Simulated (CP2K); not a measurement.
Runs of CP2K 2026.2 on Nb2CN. The structure is trigonal, space group R-3m (No. 166). Conventional cell: a = 3.177 Å, b = 3.177 Å, c = 15.570 Å, α = 90.00°, β = 90.00°, γ = 120.00°. Around Nb (site symmetry 3m) lie 3 C at 2.19 Å and 3 N at 2.31 Å. N (site symmetry -3m) is surrounded by 6 Nb at 2.31 Å. C (site symmetry -3m) is surrounded by 6 Nb at 2.19 Å. The cell comes from a database or a generator and needn't be the stable form of this composition.

```csv
level,potentials or basis,smearing,EPS_DEFAULT,NGRIDS,points a segment of the path (NPOINTS),bands added on the path,CUTOFF of the grids,gap on the mesh (eV),pressure (GPa),largest force (eV/Å)
TASK,"POTENTIAL_UZH Nb GTH-SCAN-q13, N GTH-SCAN-q5, C GTH-SCAN-q4; TZVP-MOLOPT-SCAN-GTH basis",fermi-dirac 0.1 eV,1.0E-9,5,6,4,675 Ry,none,1.1,0.33
LDA,"GTH_POTENTIALS Nb GTH-PADE-q13, N GTH-PADE-q5, C GTH-PADE-q4; TZVP-MOLOPT-PBE-GTH basis",fermi-dirac 0.05 eV,1.0E-10,4,8,4,450 Ry,none,-15.7,0.18
r2SCAN,"POTENTIAL_UZH Nb GTH-SCAN-q13, N GTH-SCAN-q5, C GTH-SCAN-q4; TZVP-MOLOPT-SCAN-GTH basis",fermi-dirac 0.01 eV,1.0E-10,4,8,2,675 Ry,none,-4.6,(b)
SCAN,"POTENTIAL_UZH Nb GTH-SCAN-q13, N GTH-SCAN-q5, C GTH-SCAN-q4; TZVP-MOLOPT-SCAN-GTH basis",fermi-dirac 0.05 eV,1.0E-9,4,8,4,675 Ry,none,(a),0.08
```

Alike in all rows: task band structure; no spin polarisation; cell as given; k mesh 10 × 10 × 10.

Question: Fill in the values left out.

Answer: (a) -5.7; (b) 0.03.

Caveats: the basis of atomic orbitals isn't converged, which shifts pressures, moduli and gaps; the potentials were made for another functional, which shifts forces and pressure (some runs); so large a pressure means that the cell lies far from this level's equilibrium, or that cutoff or potentials fall short (some runs).

A k mesh can miss the band edges, and the runs leave out spin-orbit coupling on Nb.

A gap of «none» marks a metal or a gap under the smearing width.

Not every run made on this cell is shown here.

Wall time of the runs with 4 atoms in the input: LDA band structure, 2.5 min; TASK band structure, 4.9 min; r2SCAN band structure, 6.9 min; SCAN band structure, 7.4 min. They ran on 3 MPI ranks of Arm Neoverse V2. Launch command: `OMP_NUM_THREADS=1 mpirun -n 3 cp2k.psmp -i nb2cn_bands.inp -o nb2cn_bands.out`. The times give a sense of scale, and aren't a controlled comparison. The hosts were shared with other jobs.
